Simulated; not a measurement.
# SiGeH3 (doublet): one geometry, many settings at a displaced geometry (v2)

Aim: run SiGeH3 (doublet) at one geometry under a spread of methods and options, and see what each costs and gives.

Computed with an electronic-structure code, Gaussian basis. Level: the settings change from run to run.

21 further runs of the same task are left out: 2 for a mislabelled method, 9 that didn't finish, 10 set aside as unsound or not needed.

## (1) What is computed

The geometry is a PBE0/def2-TZVP stationary point (not a proven minimum) with its atoms shifted at random (size 0.100 Å). No spin-orbit coupling is included. The filled d shell of Ge may be among the frozen orbitals whatever the setting's name suggests; the logs give the count.

5 atoms, charge 0, spin multiplicity 2.

Atoms are counted from 1 here; the program's logs count them from 0.

Bond lengths: Si1–Ge2 2.346 Å, Si1–H3 1.478 Å, Si1–H4 1.569 Å, Ge2–H5 1.488 Å. Angles: Ge2–Si1–H3 129.6°, Ge2–Si1–H4 122.6°, H3–Si1–H4 107.1°, Si1–Ge2–H5 90.1°.

## (2) CCSDT/STO-3G

in.yaml reads:

```yaml
crystal:
  periodic: [false, false, false]
  atoms:
    - {symbol: Si, position_ang: [0.117395, 0.014154, 1.644036]}
    - {symbol: Ge, position_ang: [-0.047479, -0.023904, -0.696202]}
    - {symbol: H, position_ang: [0.029141, 1.157766, 2.576482]}
    - {symbol: H, position_ang: [0.112250, -1.292614, 2.513279]}
    - {symbol: H, position_ang: [0.009191, 1.463206, -0.725889]}
basis:
  gaussian: {orbitals: STO-3G, fitting: {mean_field: def2-universal-jkfit}}
magnetization: {spin_polarized: true, initial_magnetization: 1}
hamiltonian: {xc: {name: B3LYP}}
correlation: {method: ccsdt, electrons: valence}
scf: {lower_state_search: off}
```

On the command line:

```console
$ dft run in.yaml --threads 1 --pin off --events-out ev --progress --plain --max-ram 2393MiB
```

Output, shortened:

```text
Functional definition: B3LYP
  name "B3LYP"
  cite "Stephens, Devlin, Chabalowski & Frisch, J. Phys. Chem. 98, 11623 (1994) doi:10.1021/j100096a001"
  cite "Becke, Phys. Rev. A 38, 3098 (1988) doi:10.1103/PhysRevA.38.3098"
  cite "Lee, Yang & Parr, Phys. Rev. B 37, 785 (1988) doi:10.1103/PhysRevB.37.785"
  cite "Vosko, Wilk & Nusair, Can. J. Phys. 58, 1200 (1980) doi:10.1139/p80-159"
[...]
448 factors; integrals over basis functions are off by at most 1.6e-2 eV
[...]
mean field -63697.68199414 eV, -2340.8466374449 hartree, gradient 4.4e-6 eV, S^2 0.765681; 0 other end points of the search recorded, 0 dependent functions left out
14 core orbitals not correlated: weight in the atoms' cores, before any rotation towards them, 0.999 or more for the frozen orbitals, at most 0.000 for the correlated occupied ones
reference -63645.64543533 eV, -2338.9343291803 hartree; 11, 10 occupied and 5, 6 virtual orbitals, 448 factors
second order -2.15444286 eV of doubles, -0.67729352 eV of singles
cycle   1  -3.14394916 eV  change   -4.3e-1 eV  update   9.4e-2
[...]
cycle  36  -3.75927160 eV  change    3.0e-7 eV  update   2.3e-6
WARN: these amplitudes may be one of several solutions (largest doubles amplitude 0.07, level shift 0.75 eV)
Total energy: -63649.40470693 eV, -2339.0724798636 hartree
Checks for a lower state left out: stability, starts, cluster_reference, orbital_swaps, neighbouring_geometries, increment
```

Wall time 3 s (1 thread of Arm Neoverse V1, shared host).

From the report: ⟨S²⟩ of the determinant 0.766 (pure doublet: 0.75); correlation -3.7593 eV; T1 0.044; largest double amplitude 0.07. The orbitals are Kohn-Sham ones, so correlation energy and T1 don't compare with those on Hartree-Fock orbitals. The report flags that the cluster equations may have other roots.

## (3) HF/6-31G

in.yaml, as its differences from that of step 2:

```diff
@@ -9,6 +9,5 @@
 basis:
-  gaussian: {orbitals: STO-3G, fitting: {mean_field: def2-universal-jkfit}}
+  gaussian: {orbitals: 6-31G}
 magnetization: {spin_polarized: true, initial_magnetization: 1}
-hamiltonian: {xc: {name: B3LYP}}
-correlation: {method: ccsdt, electrons: valence}
-scf: {lower_state_search: off}
+hamiltonian: {xc: hf}
+output: {forces: true, orbitals: {seedname: orbitals}}
```

Launched as before.

Output, shortened:

```text
Functional definition: HF
  name "HF"
  cite "Fock, Z. Phys. 61, 126 (1930) doi:10.1007/BF01340294"
  parent pbe
[...]
486 factors; integrals over basis functions are off by at most 5.3e-4 eV
[...]
mean field -64370.57064126 eV, -2365.5748391263 hartree, gradient 1.6e-5 eV, S^2 0.823053; 1 other end points of the search recorded, 0 dependent functions left out
[...]
reference -64370.57064126 eV, -2365.5748391263 hartree; 25, 24 occupied and 23, 24 virtual orbitals, 486 factors
Total energy: -64370.57064126 eV, -2365.5748391263 hartree
Atom 0 at     0.117395     0.014154     1.644036 Å, force     0.219616    -1.388026     1.420831 eV/Å
Atom 1 at    -0.047479    -0.023904    -0.696202 Å, force    -0.205822    -1.674735    -0.582594 eV/Å
Atom 2 at     0.029141     1.157766     2.576482 Å, force    -0.111677     0.314577     0.092069 eV/Å
Atom 3 at     0.112250    -1.292614     2.513279 Å, force    -0.008935     0.927490    -0.698344 eV/Å
Atom 4 at     0.009191     1.463206    -0.725889 Å, force     0.106819     1.820694    -0.231962 eV/Å
Dipole moment:     0.014171     0.152935    -0.025058 e Å
```

Run time: 1.7 s. Hardware: 1 thread of Arm Neoverse V1, shared host.

From the report: ⟨S²⟩ of the determinant 0.823 (pure doublet: 0.75).

## (4) CASCI(3,3)/STO-3G

in.yaml, as its differences from that of step 3:

```diff
@@ -9,5 +9,4 @@
 basis:
-  gaussian: {orbitals: 6-31G}
-magnetization: {spin_polarized: true, initial_magnetization: 1}
-hamiltonian: {xc: hf}
-output: {forces: true, orbitals: {seedname: orbitals}}
+  gaussian: {orbitals: STO-3G}
+magnetization: {spin_polarized: false, initial_magnetization: 1}
+correlation: {active_space: {window: {electrons: 3, orbitals: 3}, fixed_orbitals: true}}
```

The command is unchanged.

Output:

```text
Functional definition: HF
  name "HF"
  cite "Fock, Z. Phys. 61, 126 (1930) doi:10.1007/BF01340294"
  parent pbe
  exchange = exact_x
  correlation = 0
310 factors; integrals over basis functions are off by at most 2.0e-5 eV
mean field evaluation 1: about -63645.6053 eV, gradient 1.2e1 eV
mean field evaluation 2: about -63645.6118 eV, gradient 1.2e1 eV
mean field evaluation 4: about -63646.6808 eV, gradient 1.6e0 eV
mean field evaluation 8: about -63646.7940 eV, gradient 1.8e-3 eV
mean field evaluation 16: about -63646.7924 eV, gradient 1.3e-1 eV
mean field -63646.79347042 eV, -2338.9765186919 hartree, gradient 8.9e-6 eV, S^2 0.750000; 1 other end points of the search recorded, 0 dependent functions left out
reference -63646.79347042 eV, -2338.9765186919 hartree; 25, 24 occupied and 5, 6 virtual orbitals, 310 factors
state -63646.95258498 eV, -2338.9823660439 hartree
Total energy: -63646.95258498 eV, -2338.9823660439 hartree
```

It took 0.3 s on 1 thread of Arm Neoverse V1, shared host.

From the report: 9 determinants; active occupations 1.95, 1.00, 0.05.

## (5) CISD/cc-pVDZ

in.yaml, as its differences from that of step 4:

```diff
@@ -9,4 +9,5 @@
 basis:
-  gaussian: {orbitals: STO-3G}
+  gaussian: {orbitals: cc-pVDZ}
 magnetization: {spin_polarized: false, initial_magnetization: 1}
-correlation: {active_space: {window: {electrons: 3, orbitals: 3}, fixed_orbitals: true}}
+correlation: {active_space: {ras: {orbitals: [5, 1, 35], electrons: 11, max_holes: 2, max_particles: 2}, fixed_orbitals: true}}
+accuracy: high
```

Same command.

Output:

```text
Functional definition: HF
  name "HF"
  cite "Fock, Z. Phys. 61, 126 (1930) doi:10.1007/BF01340294"
  parent pbe
  exchange = exact_x
  correlation = 0
1288 factors; integrals over basis functions are off by at most 4.4e-9 eV
mean field evaluation 1: about -64379.7396 eV, gradient 9.7e0 eV
mean field evaluation 2: about -64379.7467 eV, gradient 9.7e0 eV
mean field evaluation 4: about -64380.4060 eV, gradient 1.0e0 eV
mean field evaluation 8: about -64380.4268 eV, gradient 9.9e-3 eV
mean field evaluation 16: about -64378.9724 eV, gradient 4.7e0 eV
mean field -64380.42684161 eV, -2365.9370478087 hartree, gradient 2.6e-8 eV, S^2 0.750000; 1 other end points of the search recorded, 0 dependent functions left out
reference -64380.42684161 eV, -2365.9370478087 hartree; 25, 24 occupied and 35, 36 virtual orbitals, 1288 factors
state -64385.63231465 eV, -2366.1283454145 hartree
Total energy: -64385.63231465 eV, -2366.1283454145 hartree
```

It took 5 s on 1 thread of Arm Neoverse V1, shared host.

From the report: 80,541 determinants.

## (6) NEVPT2(5,6)/6-31G

in.yaml, as its differences from that of step 5:

```diff
@@ -9,5 +9,5 @@
 basis:
-  gaussian: {orbitals: cc-pVDZ}
+  gaussian: {orbitals: 6-31G}
 magnetization: {spin_polarized: false, initial_magnetization: 1}
-correlation: {active_space: {ras: {orbitals: [5, 1, 35], electrons: 11, max_holes: 2, max_particles: 2}, fixed_orbitals: true}}
-accuracy: high
+correlation: {method: sc_nevpt2, electrons: outside_noble_gas, active_space: {window: {electrons: 5, orbitals: 6}, states: [{multiplicity: 2, weights: [1, 1]}, {multiplicity: 4, weights: [1]}]}}
+output: {forces: true}
```

The command is unchanged.

Output, shortened:

```text
Functional definition: HF
  name "HF"
  cite "Fock, Z. Phys. 61, 126 (1930) doi:10.1007/BF01340294"
  parent pbe
[...]
871 factors; integrals over basis functions are off by at most 7.4e-8 eV
[...]
mean field -64370.50654580 eV, -2365.5724836616 hartree, gradient 7.6e-7 eV, S^2 0.750000; 1 other end points of the search recorded, 0 dependent functions left out
reference -64370.50654580 eV, -2365.5724836616 hartree; 25, 24 occupied and 23, 24 virtual orbitals, 871 factors
state -64371.33539551 eV, -2365.6029433268 hartree
state -64370.55899642 eV, -2365.5744111864 hartree
state -64371.33539551 eV, -2365.6029433268 hartree; corrected -64373.19065784 eV, -2365.6711229600 hartree
state -64370.55899642 eV, -2365.5744111864 hartree; corrected -64372.47697729 eV, -2365.6448956834 hartree
state -64369.52584270 eV, -2365.5364434874 hartree
[...]
state -64369.38740742 eV, -2365.5313560848 hartree; corrected -64371.24710570 eV, -2365.5996987362 hartree
state -64371.33539551 eV, -2365.6029433268 hartree; corrected -64373.19065784 eV, -2365.6711229600 hartree
state -64370.55899642 eV, -2365.5744111864 hartree; corrected -64372.47697729 eV, -2365.6448956834 hartree
state -64369.52584270 eV, -2365.5364434874 hartree; corrected -64371.27845743 eV, -2365.6008508907 hartree
[...]
Total energy: -64372.31536419 eV, -2365.6389565114 hartree
Atom 0 at     0.117395     0.014154     1.644036 Å, force     0.112412    -1.794478     1.128628 eV/Å
Atom 1 at    -0.047479    -0.023904    -0.696202 Å, force    -0.035866    -0.959671     0.216081 eV/Å
Atom 2 at     0.029141     1.157766     2.576482 Å, force    -0.057115     0.635988    -0.047730 eV/Å
Atom 3 at     0.112250    -1.292614     2.513279 Å, force    -0.004481     0.459328    -0.453238 eV/Å
Atom 4 at     0.009191     1.463206    -0.725889 Å, force    -0.014950     1.658832    -0.843741 eV/Å
Dipole moment:    -0.018990     0.036868    -0.123276 e Å
```

Run time: 10 s. Hardware: 1 thread of Arm Neoverse V1, shared host.

From the report: 300 determinants; active occupations (of the averaged states) 1.97, 1.31, 1.23, 0.44, 0.03, 0.01.

## (7) All runs side by side

Where basis and cores are those of an earlier UCCSDT(Q)/cc-pVDZ run (-64386.3532 eV), and the state is the same kind, the miss against it is given. † marks a result that the program doubts.

| level | correlated | functions | energy (eV) | from UCCSDT(Q) (meV) | time |
| --- | --- | --- | --- | --- | --- |
| CCSDT/STO-3G (on B3LYP orbitals) † | valence | 30 | -63649.4047 |  | 3 s |
| HF/6-31G |  | 48 | -64370.5706 |  | 1.7 s |
| CASCI(3,3)/STO-3G |  | 30 | -63646.9526 |  | 0.3 s |
| CISD/cc-pVDZ | outside noble gas | 60 | -64385.6323 | 720.8 | 5 s |
| NEVPT2(5,6)/6-31G (mean of several states) | outside noble gas | 48 | -64372.3154 |  | 10 s |

## (8) What came out

| quantity | value |
| --- | --- |
| runs | 5 |
| quickest | CASCI(3,3)/STO-3G, 0.3 s |
| slowest | NEVPT2(5,6)/6-31G (mean of several states), 10 s |

In words: Total energies in different bases, with other cores or another treatment of relativity can't be set against each other. NEVPT2(5,6)/6-31G (mean of several states) took 33 times as long as CASCI(3,3)/STO-3G; the jobs differ in more than the method.
